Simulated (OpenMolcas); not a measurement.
# Cm³⁺ among point charges: CASSCF levels and susceptibility

How does a field of 6 point charges split the states of Cm³⁺, and what χT follows?

Program: OpenMolcas 26.06. Level of theory: state-averaged CASSCF, spin-orbit coupling by RASSI with atomic mean-field integrals. These are calculated values, not measurements, unless marked.

## Step 1: Starting point

| Quantity | Value |
| --- | --- |
| Species | Cm³⁺ (curium, Z = 96, 93 electrons) |
| Basis | ANO-RCC-VDZP [8s7p5d3f1g], 84 functions |
| Scalar Hamiltonian | DKH2, point nucleus |
| Inactive shells | 1s 2s 2p 3s 3p 3d 4s 4p 4d 4f 5s 5p 5d 6s 6p |
| Active space | 7 electrons in 7 orbitals (5f) |
| Some configurations of this space | 5f⁷ |
| Orbitals | optimised for the highest spin of each parity, averaged over all roots |

Outer shells as boxes (Hund's rule):

5f7
```
5f [↑ ][↑ ][↑ ][↑ ][↑ ][↑ ][↑ ]
```

The ion sits among 6 point charges of -1 e arranged as a trigonal antiprism (D3d), 2.35 Å from the ion, with a polar angle of 64.6° against the regular 54.74°.

The work runs as a chain of OpenMolcas steps in one folder; each step below is one input file. Labels, J, g values, rates, χT and fits are worked out afterwards by a script from the matrices that RASSI stores. The input lists half of the charges; inversion (Group=XYZ) makes the rest.

## Step 2: GATEWAY and SEWARD: basis and integrals

a.inp

```
&GATEWAY
Coord
1

Cm 0.0 0.0 0.0
Basis=ANO-RCC-VDZP
Group=XYZ
NoMove
AngMom=0.0 0.0 0.0
AMFI
XField
3 Angstrom 0
0.000000 2.122627 1.008441 -1.000000
1.838249 -1.061314 1.008441 -1.000000
1.838249 1.061314 -1.008441 -1.000000
&SEWARD
```

Run with:

```
$ OMP_NUM_THREADS=1 MOLCAS_MEM=2252 MOLCAS_PROJECT=a pymolcas a.inp > a.log
```

Log:

```text
Basis set label: CM.ANO-RCC...8S7P5D3F1G.

      Electronic valence basis set:
      ------------------
      Associated Effective Charge  96.000000 au
      Associated Actual Charge     96.000000 au
      Nuclear Model: Point charge

      Shell  nPrim  nBasis  Cartesian Spherical Contaminant
         s      26       8        X
         p      23       7        X
         d      17       5                 X
         f      13       3                 X
         g       5       1                 X
                  Relativistic Douglas-Kroll-Hess integrals:
                    - DKH order of Hamiltonian: 2
                    - DKH order of Properties : 0
                  Atomic mean-field integrals
```

## Step 3: Reference wave functions, octets of odd parity, 1 root

a.inp

```
&RASSCF
FileOrb=start.orb
Symmetry=2
Spin=8
nActEl=7 0 0
Inactive=21 22
Ras2=0 7
CIRoot=1 1 1
SDav=1
CIMx=300
Iter=120 100
PrWF=0.3
OrbListing=Nothing
MaxOrb=0
>>> COPY $Project.JobIph JOB001
```

start.orb holds the contracted functions of the basis, ordered by shell, or the orbitals of the step before.

Log, shortened:

```text
[...]
      Number of active orbitals                  7
[...]
      Spin quantum number                      3.5
[...]
      Active orbitals                            0   7
[...]
      Number of CSFs                             1
      Number of root(s) required                 1
[...]
      Convergence after  9 iterations
[...]
      Natural orbitals and occupation numbers for root  1
      sym 2:   1.000000   1.000000   1.000000   1.000000   1.000000   1.000000   1.000000
::    RASSCF root number  1 Total energy: -31193.94688218
```

## Step 4: CASSCF: sextets of odd parity, 48 roots

a.inp

```
&RASSCF
FileOrb=start.orb
Symmetry=2
Spin=6
nActEl=7 0 0
Inactive=21 22
Ras2=0 7
CIRoot=48 48 1
SDav=48
CIMx=300
Iter=120 100
PrWF=0.3
OrbListing=Nothing
MaxOrb=0
CIOnly
>>> COPY $Project.JobIph JOB002
```

Log, shortened:

```text
[...]
      Number of active orbitals                  7
[...]
      Spin quantum number                      2.5
[...]
      Active orbitals                            0   7
[...]
      Number of CSFs                            48
      Number of root(s) required                48
[...]
      Natural orbitals and occupation numbers for root  1
      sym 2:   0.863090   0.953255   1.126177   0.970323   1.078921   1.040410   0.967825
      Natural orbitals and occupation numbers for root  2
      sym 2:   0.862468   0.957581   1.082424   0.969830   1.126536   1.033723   0.967437
      Natural orbitals and occupation numbers for root  3
      sym 2:   0.843962   0.981078   1.018922   1.013538   1.018922   0.981078   1.142500
::    RASSCF root number  1 Total energy: -31193.80759773
::    RASSCF root number  2 Total energy: -31193.80759773
::    RASSCF root number  3 Total energy: -31193.80563280
[...]
::    RASSCF root number 27 Total energy: -31193.73015354
::    RASSCF root number 28 Total energy: -31193.72674858
::    RASSCF root number 29 Total energy: -31193.72674858
::    RASSCF root number 30 Total energy: -31193.72564319
```

CIOnly: the orbitals of an earlier block are kept, and only the CI is solved.

## Step 5: Reference wave functions, quartets of odd parity, 162 roots

a.inp

```
&RASSCF
FileOrb=start.orb
Symmetry=2
Spin=4
nActEl=7 0 0
Inactive=21 22
Ras2=0 7
CIRoot=162 162 1
SDav=392
CIMx=300
Iter=120 100
PrWF=0.3
OrbListing=Nothing
MaxOrb=0
CIOnly
>>> COPY $Project.JobIph JOB003
```

Log, shortened:

```text
[...]
      Number of active orbitals                  7
[...]
      Spin quantum number                      1.5
[...]
      Active orbitals                            0   7
[...]
      Number of CSFs                           392
      Number of root(s) required               162
[...]
      Natural orbitals and occupation numbers for root  1
      sym 2:   0.980598   0.977007   1.028188   1.026797   1.028186   0.977006   0.982217
      Natural orbitals and occupation numbers for root  2
      sym 2:   0.962802   0.970429   1.045567   1.019253   1.029403   0.981536   0.991012
      Natural orbitals and occupation numbers for root  3
      sym 2:   0.961832   0.966071   1.034158   1.023137   1.037570   0.986341   0.990890
::    RASSCF root number  1 Total energy: -31193.71988382
::    RASSCF root number  2 Total energy: -31193.71988043
::    RASSCF root number  3 Total energy: -31193.71988043
[...]
::    RASSCF root number 27 Total energy: -31193.70946314
::    RASSCF root number 28 Total energy: -31193.70942797
::    RASSCF root number 29 Total energy: -31193.70942797
::    RASSCF root number 30 Total energy: -31193.70936652
```

CIOnly: the orbitals of an earlier block are kept, and only the CI is solved.

## Step 6: State interaction with spin-orbit coupling

a.inp

```
&RASSI
NrOfJobIphs=2 1 21
1
1 2 3 4 5 6 7 8 9 10 11 12 13 14 15 16 17 18 19 20 21
IphNames
JOB001
JOB002
EJob
SpinOrbit
DIPRint=1.0
SOCoupling=1000.0
Subsets=2
Property=9
'ANGMOM' 1 'ANGMOM' 2 'ANGMOM' 3 'MLTPL  1' 1 'MLTPL  1' 2 'MLTPL  1' 3
'AMFI' 1 'AMFI' 2 'AMFI' 3
SOProperty=3
'ANGMOM' 1 'ANGMOM' 2 'ANGMOM' 3
```

Log:

```text
SPIN-FREE ENERGIES:
  (Shifted by EMIN (a.u.) =     -31193.9468821833)

 SF State       Relative EMIN(au)   Rel lowest level(eV)    D:o, cm**(-1)      L_eff

     1             0.0000000000        0.0000000000              0.0000         0.0
     2             0.1392844569        3.7901231549          30569.4048         1.1
     3             0.1392844569        3.7901231549          30569.4048         1.1
     4             0.1412493823        3.8435914978          31000.6561         1.1
     5             0.1467345130        3.9928495092          32204.5032         6.0
     6             0.1467661328        3.9937099277          32211.4429         6.0
     7             0.1467661340        3.9937099590          32211.4431         6.0
     8             0.1468378595        3.9956617099          32227.1851         6.0
     9             0.1468378595        3.9956617099          32227.1851         6.0
    10             0.1470738409        4.0020830909          32278.9770         6.0
    11             0.1470831537        4.0023365044          32281.0209         6.0
    12             0.1477062412        4.0192915792          32417.7728         6.0
    13             0.1477062412        4.0192915792          32417.7728         6.0
    14             0.1485629690        4.0426043313          32605.8029         6.0
    15             0.1485629690        4.0426043313          32605.8029         6.0
    16             0.1494223175        4.0659883943          32794.4080         6.0
    17             0.1494825779        4.0676281635          32807.6337         6.0
    18             0.1623121772        4.4167393458          35623.4053         2.0
    19             0.1623121772        4.4167393458          35623.4053         2.0
    20             0.1669259052        4.5422852816          36636.0015         2.0
    21             0.1669259065        4.5422853154          36636.0018         2.0
    22             0.1672383600        4.5507876103          36704.5774         2.0
     Dipole printing threshold changed to   1.00000000E+00
Eigenvalues of complex Hamiltonian:
   -----------------------------------
  (Shifted by EMIN (a.u.) =     -31193.9468821833)

 SO State       Relative EMIN(au)   Rel lowest level(eV)    D:o, cm**(-1)     J-value

     1            -0.0187752639        0.0000000000              0.0000         3.5
     2            -0.0187752639        0.0000000000              0.0000         3.5
     3            -0.0187345618        0.0011075614              8.9331         3.2
     4            -0.0187345618        0.0011075614              8.9331         3.2
     5            -0.0186515839        0.0033655055             27.1446         2.6
     6            -0.0186515839        0.0033655055             27.1446         2.6
     7            -0.0185231664        0.0068599235             55.3290         1.4
     8            -0.0185231664        0.0068599235             55.3290         1.4
     9             0.1193252274        3.7579058107          30309.5544         2.5
    10             0.1193252274        3.7579058107          30309.5544         2.5
    11             0.1204880313        3.7895473159          30564.7604         2.0
    12             0.1204880313        3.7895473159          30564.7604         2.0
    13             0.1244838108        3.8982780144          31441.7326         1.2
    14             0.1244838108        3.8982780144          31441.7326         1.2
    15             0.1281620239        3.9983672933          32249.0071         2.3
    16             0.1281620239        3.9983672933          32249.0071         2.3
    17             0.1288571832        4.0172835418          32401.5769         1.6
    18             0.1288571832        4.0172835418          32401.5769         1.6
    19             0.1332673618        4.1372906153          33369.4992         2.9
    20             0.1332673618        4.1372906153          33369.4992         2.9
    21             0.1333678006        4.1400236938          33391.5430         2.9
    22             0.1333678006        4.1400236938          33391.5430         2.9
    23             0.1346062871        4.1737246283          33663.3594         2.7
    24             0.1346062871        4.1737246283          33663.3594         2.7
    25             0.1381532732        4.2702430351          34441.8328         1.5
    26             0.1381532732        4.2702430351          34441.8328         1.5
    27             0.1452020088        4.4620489030          35988.8515         6.1
    28             0.1452020088        4.4620489030          35988.8515         6.1
    29             0.1452817060        4.4642175745          36006.3430         5.8
    30             0.1452817060        4.4642175745          36006.3430         5.8
    31             0.1453905349        4.4671789599          36030.2282         6.4
    32             0.1453905349        4.4671789599          36030.2282         6.4
    33             0.1458114660        4.4786330789          36122.6119         6.1
    34             0.1458114660        4.4786330789          36122.6119         6.1
    35             0.1459096346        4.4813043823          36144.1574         5.5
    36             0.1459096346        4.4813043823          36144.1574         5.5
    37             0.1459527948        4.4824788302          36153.6300         5.8
    38             0.1459527948        4.4824788302          36153.6300         5.8
    39             0.1462006260        4.4892226610          36208.0226         5.6
    40             0.1462006260        4.4892226610          36208.0226         5.6
    41             0.1462581226        4.4907872231          36220.6417         6.0
Weights of the five most important spin-orbit-free states for each spin-orbit state.

 SO State  Total energy (au)           Spin-free states, spin, and weights
 -------------------------------------------------------------------------------------------------------
    1        -0.018775       1 3.5  0.8886    4 2.5  0.0609    2 2.5  0.0241    3 2.5  0.0241   17 2.5  0.0005
    2        -0.018775       1 3.5  0.8886    4 2.5  0.0609    2 2.5  0.0241    3 2.5  0.0241   17 2.5  0.0005
    3        -0.018735       1 3.5  0.8891    4 2.5  0.0508    3 2.5  0.0285    2 2.5  0.0285   22 2.5  0.0007
    4        -0.018735       1 3.5  0.8891    4 2.5  0.0508    3 2.5  0.0285    2 2.5  0.0285   22 2.5  0.0007
    5        -0.018652       1 3.5  0.8900    3 2.5  0.0371    2 2.5  0.0371    4 2.5  0.0305   22 2.5  0.0012
    6        -0.018652       1 3.5  0.8900    3 2.5  0.0371    2 2.5  0.0371    4 2.5  0.0305   22 2.5  0.0012
    7        -0.018523       1 3.5  0.8914    3 2.5  0.0503    2 2.5  0.0503   20 2.5  0.0030   21 2.5  0.0030
    8        -0.018523       1 3.5  0.8914    3 2.5  0.0503    2 2.5  0.0503   20 2.5  0.0030   21 2.5  0.0030
    9         0.119325       3 2.5  0.3511    2 2.5  0.3511   19 2.5  0.0999   18 2.5  0.0999   22 2.5  0.0549
   10         0.119325       3 2.5  0.3511    2 2.5  0.3511   19 2.5  0.0999   18 2.5  0.0999   22 2.5  0.0549
   11         0.120488       2 2.5  0.3353    3 2.5  0.3353    4 2.5  0.0799   21 2.5  0.0791   20 2.5  0.0791
   12         0.120488       2 2.5  0.3353    3 2.5  0.3353    4 2.5  0.0799   21 2.5  0.0791   20 2.5  0.0791
```

These steps: 38 s of run time, 1 thread, shared host.

Spin-free states, with their symmetry labels:

```
state  degeneracy  E (cm-1)
  8A1           1         0
```

With spin-orbit coupling:

| E (cm-1) | Degeneracy | Label | 2S+1 | J | abs mJ (%) | g |
| --- | --- | --- | --- | --- | --- | --- |
| 0.0 | 2 | E1/2 | 8 | 3.50 | 1/2 (100) | 1.97 7.88 7.88 |
| 8.9 | 2 | E3/2 | 8 | 3.50 | 3/2 (100) | 0.00 0.00 5.91 |
| 27.1 | 2 | E1/2 | 8 | 3.50 | 5/2 (100) | 0.00 0.00 9.85 |
| 55.3 | 2 | E1/2 | 8 | 3.50 | 7/2 (100) | 0.00 0.00 13.80 |

The table of states holds 1 of 15 computed; the rest, higher up, is left out. Principal g values are given for doublets only; a zero marks a field direction without first-order Zeeman splitting.

Powder χT (cm³ K/mol): 5.13 at 2 K, 6.30 at 5 K, 6.98 at 10 K, 7.36 at 20 K, 7.57 at 50 K, 7.63 at 100 K, 7.64 at 150 K, 7.64 at 200 K, 7.64 at 250 K, 7.64 at 300 K.

Stevens parameters of the J = 7/2 multiplet, 55 cm⁻¹ wide (cm⁻¹): B20 = 1.538e+00, B40 = 4.131e-04, B60 = 3.881e-09, B66 = 3.836e-06.

Orbitals of the lowest block (energies include the constant potential of the surroundings):

```
shell     space  energy (hartree)  mean occupation  ⟨r²⟩ (bohr²)
   1s  inactive        -4725.4596            2.000      0.000203
   2s  inactive         -906.1282            2.000       0.00336
   2p  inactive         -749.5554            6.000       0.00305
   3s  inactive         -235.0294            2.000        0.0219
   3p  inactive         -191.2431            6.000        0.0237
   3d  inactive         -152.2058           10.000        0.0201
   4s  inactive          -62.8663            2.000         0.101
   4p  inactive          -48.2923            6.000         0.117
   4d  inactive          -33.3258           10.000         0.128
   4f  inactive          -18.1788           14.000         0.125
   5s  inactive          -14.5131            2.000         0.428
   5p  inactive           -9.7954            6.000         0.538
   5d  inactive           -4.5960           10.000         0.744
   5f      RAS2                              7.000          1.65
   6s  inactive           -1.9641            2.000          2.10
   6p  inactive           -0.7029            6.000          3.07
```

## Step 7: Outcome

```
                 quantity                              value
                   method                             CASSCF
   spin-free ground state    8A1, 1-fold in its orbital part
             lowest level  2-fold E1/2, g = 1.97, 7.88, 7.88
               next level                           8.9 cm⁻¹
              χT at 300 K                     7.64 cm³ K/mol
effective moment at 300 K                            7.82 μB
```

**Reading.** The spin-free ground state (8A1) comes to 100 % from free-ion S terms and keeps the highest spin of the shell. The sextets, quartets rest on orbitals optimised for another spin in at least one step, which raises them against the optimised states. Not all states of the active space went into the spin-orbit step. Terms of lower spin are left out of the spin-orbit mixing, so the small splitting that they give the half-filled shell's ground term is missing or unsound. High states of lower spin are left out of the spin-orbit mixing, so the order of close 5f levels may be wrong. Point charges carry no covalency, so the field is a model and not that of real ligands.

The OpenMolcas run behind this took 38 s of wall time on one thread (processor not recorded).
